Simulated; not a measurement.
# TiO2, space group P3_121: a projected density of states

Computed with the DFT code, driven from Python.

The cells in order, each with its output:

In [1]:
```python
import warnings

import dft as az
import matplotlib.pyplot as plt
import numpy as np
```

In [2]:
```python
XC = "lda"
KMESH = (6, 6, 4)
OCCUPATIONS = "Fermi-Dirac"
EXTRA_BANDS = 24
```

In [3]:
```python
warnings.simplefilter("ignore", az.DeckWarning)

tio2 = (
    az.Lattice.of((5.291, 0.0, 0.0), (-2.6455, 4.58214, 0.0), (0.0, 0.0, 6.133))
    .atom("Ti", (0.453, 0.0, 1 / 3))
    .atom("Ti", (0.0, 0.453, 2 / 3))
    .atom("Ti", (0.547, 0.547, 0.0))
    .atom("O", (0.408, 0.303, 0.215))
    .atom("O", (0.697, 0.105, 0.54833))
    .atom("O", (0.895, 0.592, 0.88167))
    .atom("O", (0.303, 0.408, 0.785))
    .atom("O", (0.105, 0.697, 0.45167))
    .atom("O", (0.592, 0.895, 0.11833))
)
```

In [4]:
```python
tio2.resolved().tree()["lattice"]
```
Out [4]:
```text
((5.291, 0.0, 0.0), (-2.6455, 4.58214, 0.0), (0.0, 0.0, 6.133))
```

In [5]:
```python
job = (
    tio2.calculation()
    .functional(XC)
    .basis(18 * az.Ha)
    .kpoints(*KMESH)
    .occupations(OCCUPATIONS)
    .scf(extra_bands=EXTRA_BANDS)
    .density_of_states(projected=True, energy_step=0.1)
)
with warnings.catch_warnings(record=True) as caught:
    warnings.simplefilter("always")
    result = job.run()
print("warnings raised:", sorted(w.category.__name__ for w in caught) or "none")
data = result.report
```
```text
warnings raised: ['DeckWarning']
```

In [6]:
```python
[(site.symbol, site.position_frac.round(4).tolist()) for site in result.lattice.sites]
```
Out [6]:
```text
[(<Element.TI: 'Ti'>, [0.453, 0.0, 0.3333]), (<Element.TI: 'Ti'>, [0.0, 0.453, 0.6667]),
 (<Element.TI: 'Ti'>, [0.547, 0.547, 0.0]), (<Element.O: 'O'>, [0.408, 0.303, 0.215]),
 (<Element.O: 'O'>, [0.697, 0.105, 0.5483]), (<Element.O: 'O'>, [0.895, 0.592, 0.8817]),
 (<Element.O: 'O'>, [0.303, 0.408, 0.785]), (<Element.O: 'O'>, [0.105, 0.697, 0.4517]),
 (<Element.O: 'O'>, [0.592, 0.895, 0.1183])]
```

In [7]:
```python
{key: value for key, value in data.items() if isinstance(value, (int, float)) and "ev" in key}
```
Out [7]:
```text
{'gap_by_band_count_ev': 3.72317670572778,
 'fermi_energy_ev': 3.8739808364503068,
 'harris_foulkes_ev': -10693.374201340896,
 'free_energy_ev': -10693.374201341858,
 'internal_energy_ev': -10693.37420132474,
 'lagrangian_ev': -10693.374201341858,
 'energy_sigma0_ev': -10693.374201333298,
 'lagrangian_sigma0_ev': -10693.374201333298,
 'lagrangian_above_aufbau_ev': -8.04689403308365e-10,
 'entropy_ts_ev': 1.7119006911538375e-08,
 'loop_fermi_energy_ev': 3.873980836449241,
 'occupations_fermi_energy_ev': 3.8739808364503068}
```

In [8]:
```python
dos = result.density_of_states()
energy = np.asarray(dos.energies_ev) - dos.fermi_ev
curves = {}
for site in result.projected_density_of_states().sites:
    for shell in site.shells:
        weight = sum(np.sum(curve.g_bin_mean_per_ev, axis=0) for curve in shell.curves)
        name = f"{site.species} {shell.label}"
        curves[name] = curves.get(name, 0) + weight
```

In [9]:
```python
window = (energy > -6) & (energy < 4)
fig, ax = plt.subplots(figsize=(5.5, 3.5))
for name, g in curves.items():
    if g[window].max() > 0.05:
        ax.plot(energy[window], g[window], label=name, lw=1)
        print(f"{name:8s} peak {g[window].max():7.3f} states/eV at {energy[window][g[window].argmax()]:6.2f} eV")
ax.set(xlabel="E - E_F (eV)", ylabel="states/eV")
ax.legend(fontsize=7)
fig.tight_layout()
fig.savefig("pdos.png", dpi=100)
```
```text
Ti 3S    peak   0.248 states/eV at  -4.80 eV
Ti 4S    peak   0.720 states/eV at  -4.80 eV
Ti 3P    peak   0.261 states/eV at  -4.40 eV
Ti 3D    peak  10.230 states/eV at   2.50 eV
O 2S     peak   0.352 states/eV at   3.80 eV
O 2P     peak  16.783 states/eV at  -2.20 eV
```

Reading the output:
- Absolute energies stand on the zero of these potentials, so only differences at equal settings mean something. A total without «per atom» is that of the cell as typed.
- No spin polarisation was allowed.
- Semilocal gaps usually lie well under measured ones.
- An absolute Fermi energy rests on an arbitrary zero of the periodic potential and has no direct meaning.
- Peaks are the largest values inside the energy window taken; deeper bands lie outside it.
- In a crystal with a gap the Fermi level's place inside it depends on smearing and mesh.
- The crystal has a gap of about 3.72 eV on the mesh; bins of finite width blur the band edges.
- The starting cell is as deposited in a crystallographic database; the results hold for this polymorph, which needn't be the stable one.
- Levels are Kohn-Sham eigenvalues on this mesh.
- Curves are summed over the cell's atoms. Only shells that the potentials hold have channels, so projections don't add up to the total, least of all where a shell is missing (p of most metals); heights and places of peaks move with the mesh.
- The density of states is complete only as far up as bands were computed.
- Finished in 20 s on 1 thread of Intel(R) Xeon(R) Platinum 8259CL CPU @ 2.50GHz (Skylake/Cascade Lake), with other jobs on the host, peak memory 0.6 GiB.
